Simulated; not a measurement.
**CaC: from a guess to a relaxed structure**

The task: take a trial cell of CaC to zero force and stress.

Computed with an electronic-structure code (DFT PBE, scalar-relativistic, plane waves, PAW, unless a step's input says otherwise).

1 further run of the same task is left out (it didn't finish).

## Step 1: The starting structure

The structure is trigonal, space group R-3m (No. 166). The conventional cell has a = 3.672 Å, b = 3.672 Å, c = 8.943 Å, α = 90.00°, β = 90.00°, γ = 120.00°. Around Ca (site symmetry -3m) lie 6 C at 2.59 Å. Around C (site symmetry -3m) lie 6 Ca at 2.59 Å.

As a file:

```
CELL_PARAMETERS angstrom
1.83624 1.06015 2.98106
-1.83624 1.06015 2.98106
0.00000 -2.12031 2.98106
ATOMIC_POSITIONS crystal
Ca 0.00000 0.00000 0.00000
C 0.50000 0.50000 0.50000
```

The cell is invented: species swapped into a database cell of MnS (R-3m, No. 166), with Ca on the Mn sites and C on the S sites. Lengths come from tabulated atomic sizes and are only a guess.

## Step 2: A first look at the guess

The input, input.yaml:

```yaml
crystal:
  lattice:
    - [1.83623869, 1.0601529, 2.981055]
    - [-1.83623869, 1.0601529, 2.981055]
    - [0.0, -2.1203058, 2.981055]
  atoms:
    - { symbol: Ca, position: [0.0, 0.0, 0.0] }
    - { symbol: C, position: [0.5, 0.5, 0.5] }
basis:
  ecutwfc: 420
kpoints:
  mp_grid: { grid: [6, 6, 6] }
hamiltonian:
  xc: pbe
scf:
  occupations: { method: gaussian, width: 0.1 }
  lower_state_search: "off"
output:
  forces: true
  stress: true
  eigenvalues: true
```

Command:

```
$ dft run input.yaml --threads 1 --pin off --max-ram 2048MiB --backend cpu --events-out ev --progress --plain --runs-dir out
```

What it wrote, shortened:

```text
Warning: RAYON_NUM_THREADS=1 ignored (pool sized by the plan → 1); use --threads N
[...]
Pseudopotentials: kind: paw
Pseudopotential: Ca, paw, valence charge 10, recommended cutoff 420 eV (normal), Ca.paw
Pseudopotential: C, paw, valence charge 4, recommended cutoff 420 eV (normal), C.paw
Functional definition: PBE
[...]
Crystal: 2 atoms, lattice volume = 34.819 Å³
Basis set: ecut = 420 eV, 675 PW (Γ), exchange–correlation on 50×50×50 points (8 copies of the dense FFT grid, shifted against one another)
Bands: 11, of which v1, the nominal top of the filled ones, is band 7 counted from 1 (6 counted from 0)
Symmetry: 12 space group operations
Space group: R-3m (ITA 166), of the structure as read, at distance tolerance 3.3e-5 Å
[...]
SCF converged after 6 iterations
Free energy (F): -2065.275245 eV
[...]
E sigma→0 (E₀):  -2065.262154 eV
Entropy (-TS):   -0.026182 eV (-13.091 meV/atom)
Fermi energy:    6.596766 eV
[...]
--- Forces (eV/Å), atoms counted from 1 ---
  atom   1  Ca     0.00000000     0.00000000    -0.00000000
  atom   2  C      0.00000000     0.00000000     0.00000000
[...]
--- Stress (GPa, compression-positive) ---
        2.395843       0.000000      -0.000000
        0.000000       2.395843       0.000000
       -0.000000       0.000000       1.832164
  P = ⅓ Tr σ = 2.2079 GPa (22.079 kbar)
--- Band table (eV; the first three rows and the last of 32) ---
  k-point 0: bands = ["-32.1098", "-13.0376", "-13.0376", "-13.0355", "-2.6562", "8.0451", "8.0451", "8.0641", "11.4240", "11.4240", "11.4777"]
[...]
```

Wall time 0.38 s (1 thread of AMD EPYC 9R45 (Zen 5), shared host); peak memory 0.33 GiB.

From the probe: pressure 2.2 GPa, largest force 0.00 eV/Å, gap on this mesh none (metal). The coarse relaxation is skipped.

(Part 1 of 3 ends here.)
